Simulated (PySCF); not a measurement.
# SeO2 (selenium dioxide): BP86/cc-pVTZ

Wanted: a structure relaxation of SeO2 (selenium dioxide). 

The results are computed with PySCF 2.14.0.

1 further run of the same task is left out (set aside as unsound or not needed).

### 1 The structure to begin with

The species is SeO2 (3 atoms), meant as a singlet with charge 0. As SMILES, `O=[Se]=O`. Geometry: a GFN2-xTB relaxation, a rough one for these elements and not checked as a minimum. The run starts from this shape.

Bond lengths: O1–Se2 1.567 Å, Se2–O3 1.568 Å. Angles: O1–Se2–O3 109.3°.

### 2 A geometry optimisation at BP86/cc-pVTZ

The input, job.py:

```python
# selenium dioxide
from pyscf import gto, dft
from pyscf.geomopt.geometric_solver import kernel as optimise

mol = gto.M(
    atom='''
O        0.451050      -1.230020       0.101400
Se      -0.535420      -0.070350      -0.271180
O        0.084370       1.300380       0.169780
''',
    max_memory=1860,
    charge=0,
    verbose=3,
    basis='cc-pvtz',
)

calc0 = dft.RKS(mol)
calc0.xc = 'bp86'
calc0.conv_tol = 1e-10
calc0.grids.level = 4
converged, mol_eq = optimise(calc0, maxsteps=60, convergence_set='GAU_TIGHT')
print('converged:', converged)
print(mol_eq.tostring())

calc0.reset(mol_eq)
mol = mol_eq
calc0.kernel()
if not calc0.converged:
    calc0 = calc0.newton().run(calc0.mo_coeff, calc0.mo_occ)
e_tot = calc0.e_tot
print('E(%s) = %.9f' % ('BP86', e_tot))
```

Command:

```console
$ OMP_NUM_THREADS=1 python job.py
```

What values should one expect? Wanted: total energy at the end; dipole moment; HOMO energy; LUMO energy; HOMO–LUMO gap.

**Answer.** As computed:

At BP86/cc-pVTZ:

```
               quantity           value
total energy at the end  -2552.33314 Eh
          dipole moment          2.58 D
            HOMO energy        -7.64 eV
            LUMO energy        -5.04 eV
          HOMO–LUMO gap         2.60 eV
```

What this shows: At the final geometry: Bond lengths: O1–Se2 1.633 Å, Se2–O3 1.633 Å. Angles: O1–Se2–O3 114.4°. The optimisation took 10 steps and changed the energy by -0.253 eV. The measured dipole moment is 2.62 D (NIST CCCBDB); the computed value is 0.04 D (1.4 %) too low.

**Sources of the measured values.**

NIST CCCBDB quotes, for the gas: dipole moment 2.62 D.

Timing: the PySCF run behind this (3 atoms in its input) took 2.8 min of wall time on one thread of Intel Xeon 6975P-C (Granite Rapids). The host was shared with other jobs.
